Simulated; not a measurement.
**NiO2 (P-3m1): fixed-spin-moment curve in Python**

A script is to give a fixed-spin-moment curve; the system is NiO2 (P-3m1).

All numbers are computed with the Python package of the program. Level of theory: DFT PBEsol, plane waves, PAW.

## Step 1: The structure

Symmetry: P-3m1, No. 164, trigonal system. The conventional cell has a = 2.799 Å, b = 2.799 Å, c = 4.618 Å, α = 90.00°, β = 90.00°, γ = 120.00°. Ni (site symmetry -3m) is surrounded by 6 O at 1.88 Å. O (site symmetry 3m) is surrounded by 3 Ni at 1.88 Å.

No structure file is read: the coordinates are typed or built in the script.

## Step 2: The code

The input, run_fsm.py:

```python
"""Fixed-spin-moment curve of NiO2."""

import warnings

import dft as az
from ase import Atoms
from tabulate import tabulate

warnings.simplefilter("ignore", az.DeckWarning)

atoms = Atoms(
    ["Ni", "O", "O"],
    scaled_positions=[
        (0.0, 0.0, 0.5),
        (2 / 3, 1 / 3, 0.706039),
        (1 / 3, 2 / 3, 0.293961),
    ],
    cell=[
        (2.79878187, 0.0, 0.0),
        (-1.39939093, 2.42381619, 0.0),
        (0.0, 0.0, 4.618273),
    ],
    pbc=True,
)
crystal = az.Crystal.from_ase(atoms)

model = (
    crystal.calculation()
    .functional(az.Functional.PBESOL)
    .basis(420)
    .occupations("fermi_dirac")
    .kpoints(mesh=(12, 12, 7))
)
# a hard lock holds the total moment, with one Fermi level a spin
rows = []
for total in [0.0, 0.4, 0.7, 1.1, 1.4, 1.8]:
    rep = model.spin("collinear", total=total, lock="hard").run().report
    up, down = rep["spin_fermi_energies_ev"]
    rows.append((total, rep["free_energy_ev"], up - down, rep["absolute_magnetization_mub"]))
reference = rows[0][1]
rows = [(m, 1000 * (e - reference), split, size) for m, e, split, size in rows]
print(tabulate(rows, headers=["total muB", "F - F(0) meV", "EF up - down eV", "absolute muB"], floatfmt=".4f", tablefmt="github"))
best = min(rows, key=lambda row: row[1])
print(f"lowest at {best[0]} muB per cell, {best[1]:.1f} meV against the first point")
```

## Step 3: The input behind the calls

The package turns the script's settings into the engine's input (first run):

```yaml
crystal:
  lattice:
    - [2.79878187, 0.0, 0.0]
    - [-1.39939093, 2.42381619, 0.0]
    - [0.0, 0.0, 4.618273]
  atoms:
    - { symbol: Ni, position: [0.0, 0.0, 0.5] }
    - { symbol: O, position: [0.6666666666666666, 0.3333333333333333, 0.706039] }
    - { symbol: O, position: [0.3333333333333333, 0.6666666666666666, 0.293961] }
basis:
  ecutwfc: 420.0
kpoints:
  mp_grid:
    grid: [12, 12, 7]
hamiltonian:
  xc: pbesol
magnetization:
  spin_polarized: true
  initial_magnetization: 0.0
  spin_locking:
    lock_magnetization: hard
scf:
  occupations:
    method: fermi_dirac
```

## Step 4: Launch

On the command line:

```console
python run_fsm.py
```

Output:

```text
RunWarning: this spin-polarised run has no starting moment large enough to seed its density, and nothing else in its deck makes the two spin channels differ, so an SCF from that start keeps the magnetisation at zero until it first converges, unless a state [...]
|   total muB |   F - F(0) meV |   EF up - down eV |   absolute muB |
|-------------|----------------|-------------------|----------------|
|      0.0000 |         0.0000 |            0.0000 |         0.0000 |
|      0.4000 |       200.3933 |            1.2124 |         0.4029 |
|      0.7000 |       390.3915 |            1.3060 |         0.7048 |
|      1.1000 |       656.4781 |            1.3450 |         1.1071 |
|      1.4000 |       858.6456 |            1.3486 |         1.4088 |
|      1.8000 |      1128.0272 |            1.3452 |         1.8110 |
lowest at 0.0 muB per cell, 0.0 meV against the first point
```

(Warnings from the package without file and line, shortened.)

Wall time 68 s (1 thread of Arm Neoverse V1, shared host); peak memory 0.48 GiB.

## Step 5: Inputs of later runs

The engine's inputs for some of the other runs:

Run 2, against run 1:

```diff
@@ -19 +19 @@
-  initial_magnetization: 0.0
+  initial_magnetization: 0.4
```

Run 3, against run 1:

```diff
@@ -19 +19 @@
-  initial_magnetization: 0.0
+  initial_magnetization: 0.7
```

Run 5, against run 1:

```diff
@@ -19 +19 @@
-  initial_magnetization: 0.0
+  initial_magnetization: 1.4
```

## Step 6: Run by run

The 6 runs, in the order started:

```
run  total moment held (μB)  energy from run 1 (meV/atom)  moment (μB/cell)  SCF cycles  CPU time (s)
  1                     0.0                          0.00              0.00          11            15
  2                     0.4                         66.80              0.40          11           9.8
  3                     0.7                        130.13              0.70          12            11
  4                     1.1                        218.83              1.10          11            11
  5                     1.4                        286.22              1.40          12            11
  6                     1.8                        376.01              1.80          11            10
```

Energies are free energies F = E - TS of the smeared occupations. 

## Step 7: Results

| quantity | value |
| --- | --- |
| runs compared | 6 |
| range of energy | 376.01 meV/atom |
| lowest point, total moment held (μB) | 0.0 |

**Reading.** The lowest point lies at 0 μB a cell, the first of the scan; at 1.8 μB the energy is 1128 meV above the lowest. Caveats:
- With one magnetic atom the cell can hold only ferromagnetic order.
- Without a Hubbard U or exact exchange, semilocal functionals often make such 3d compounds metallic or too weakly gapped.
- The structure comes from a database of computed cells and needn't be a stable or known phase.
- Only points where the Fermi levels of the two spins meet (minima, maxima and zero moment) are free solutions; a shallow minimum can lie between the points.
- The script silences the warnings on its input, which a real study should read.
